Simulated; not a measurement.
**[NbO2F2]-: reading failed and doubtful runs**

Aim: try 3 inputs for [NbO2F2]- as typed, read how each ends, and find what has to change.

Computed with an electronic-structure code, Gaussian basis. Level: the settings change from run to run.

## Step 1: The geometry

The geometry comes from an earlier relaxation with PBE-D4/def2-SVPD; it is a stationary point. Nb takes a core potential in def2 sets; no spin-orbit term is included.

5 atoms, charge -1, spin multiplicity 1.

Atoms are counted from 1 here; the program's logs count them from 0.

Bond lengths: Nb1–O2 1.765 Å, Nb1–O3 1.765 Å, Nb1–F4 1.962 Å, Nb1–F5 1.962 Å. Angles: O2–Nb1–O3 108.0°, O2–Nb1–F4 109.9°, O2–Nb1–F5 109.9°, O3–Nb1–F4 109.9°, O3–Nb1–F5 109.9°, F4–Nb1–F5 109.1°.

Geometry (Å):

```xyz
5
charge -1, multiplicity 1
Nb    0.03275    0.00003    0.02287
O     0.06541   -0.01657    1.78723
O     1.70073    0.00864   -0.55340
F    -0.90300    1.60250   -0.61360
F    -0.89589   -1.59460   -0.64310
```

## Step 2: Try 1

File in.yaml:

```yaml
crystal:
  periodic: [false, false, false]
  atoms:
    - {symbol: Nb, position_ang: [0.036676, 0.000037, 0.025610]}
    - {symbol: O, position_ang: [0.073257, -0.018559, 2.001696]}
    - {symbol: O, position_ang: [1.904822, 0.009675, -0.619807]}
    - {symbol: F, position_ang: [-1.011356, 1.794796, -0.687237]}
    - {symbol: F, position_ang: [-1.003399, -1.785948, -0.720273]}
basis:
  gaussian: {orbitals: def2-mTZVP, fitting: {mean_field: cc-pVTZ-jkfit}, nuclear_model: gaussian}
total_charge: -1
magnetization: {spin_polarized: true, initial_magnetization: 0}
hamiltonian: {xc: {name: HF}}
correlation: {method: ccsd, diis_vectors: 2}
scf: {omitted_lower_state_checks: [starts]}
```

Run with:

```sh
$ dft run in.yaml --threads 4 --pin off --events-out ev --progress --plain --max-ram 3916MiB
```

Log:

```text
Functional definition: HF
  name "HF"
  cite "Fock, Z. Phys. 61, 126 (1930) doi:10.1007/BF01340294"
  parent pbe
  exchange = exact_x
  correlation = 0
these checks for a lower state are left out or cut short: starts
Error: <dir> the basis set cc-pVTZ-JKFIT has no functions for Nb
```

It took 0.05 s on 4 threads of Arm Neoverse V1, shared host.

**Diagnosis.** The program refused the input. The fitting set named has no entry for an element of this molecule. Cure: leave the fitting key out, or name a set that covers all elements and suits the basis. Its coordinates are also moved off the relaxed structure.

## Step 3: Try 2

File in.yaml:

```yaml
crystal:
  periodic: [false, false, false]
  atoms:
    - {symbol: Nb, position_ang: [0.030127, 0.000030, 0.021037]}
    - {symbol: O, position_ang: [0.060175, -0.015245, 1.644250]}
    - {symbol: O, position_ang: [1.564675, 0.007947, -0.509127]}
    - {symbol: F, position_ang: [-0.830757, 1.474297, -0.564516]}
    - {symbol: F, position_ang: [-0.824221, -1.467029, -0.591653]}
basis:
  gaussian: {orbitals: cc-pVTZ-PP}
total_charge: -1
hamiltonian: {xc: {name: RPBE}}
scf: {lower_state_search: off}
output: {forces: true}
```

Same command.

Log:

```text
Functional definition: RPBE
  name "RPBE"
  cite "Hammer, Hansen & Nørskov, Phys. Rev. B 59, 7413 (1999) doi:10.1103/PhysRevB.59.7413"
  cite "Perdew, Burke & Ernzerhof, Phys. Rev. Lett. 77, 3865 (1996) doi:10.1103/PhysRevLett.77.3865"
  parameter kappa = 0.804
  parameter beta = 0.06672455060314922
  exchange = rpbe_x(kappa = kappa, mu = beta*pi^2/3)
  correlation = pbe_c(beta = beta)
these checks for a lower state are left out or cut short: stability, starts, cluster_reference, orbital_swaps, neighbouring_geometries, increment
Error: <dir> the basis set cc-pVTZ-PP has no functions for O
```

Run time: 0.05 s. Hardware: 4 threads of Arm Neoverse V1, shared host.

**Diagnosis.** Refused before any calculation. The basis set is misnamed or doesn't suit the job. Its coordinates are also moved off the relaxed structure (shortest distance 1.62 Å, against 1.76 Å), and have to be restored too. Cure: name an orbital basis set that the library holds for every element here.

## Step 4: Try 3

File in.yaml:

```yaml
crystal:
  periodic: [false, false, false]
  atoms:
    - {symbol: Nb, position_ang: [0.032747, 0.000033, 0.022866]}
    - {symbol: O, position_ang: [0.065408, -0.016570, 1.787228]}
    - {symbol: O, position_ang: [1.700734, 0.008638, -0.553399]}
    - {symbol: F, position_ang: [-0.902997, 1.602496, -0.613605]}
    - {symbol: F, position_ang: [-0.895892, -1.594597, -0.643101]}
basis:
  gaussian: {orbitals: ANO-RCC-VTZP}
total_charge: -1
magnetization: {spin_polarized: true, initial_magnetization: 1}
hamiltonian: {xc: {name: PBE0}}
```

Same command.

Log:

```text
Error: a molecule whose nuclei and cores have a total charge of 75 cannot have a net charge of -1 together with 1 unpaired electrons
```

Run time: 0.05 s. Hardware: 4 threads of Arm Neoverse V1, shared host.

Diagnosis: Refused before any calculation. The number of unpaired electrons doesn't fit the electron count. Fix: make charge and initial_magnetization agree: an even electron count takes an even number of unpaired electrons.

## Step 5: How the tries ended

| try | level | ended | cause | time |
| --- | --- | --- | --- | --- |
| 1 | CCSD/def2-mTZVP | refused | the fitting set named has no entry for an element of this molecule | 0.05 s |
| 2 | RPBE/cc-pVTZ-PP | refused | the basis set is misnamed or doesn't suit the job | 0.05 s |
| 3 | PBE0/ANO-RCC-VTZP | refused | the number of unpaired electrons doesn't fit the electron count | 0.05 s |

**Reading.** 3 refused. A refusal costs next to no computing time.
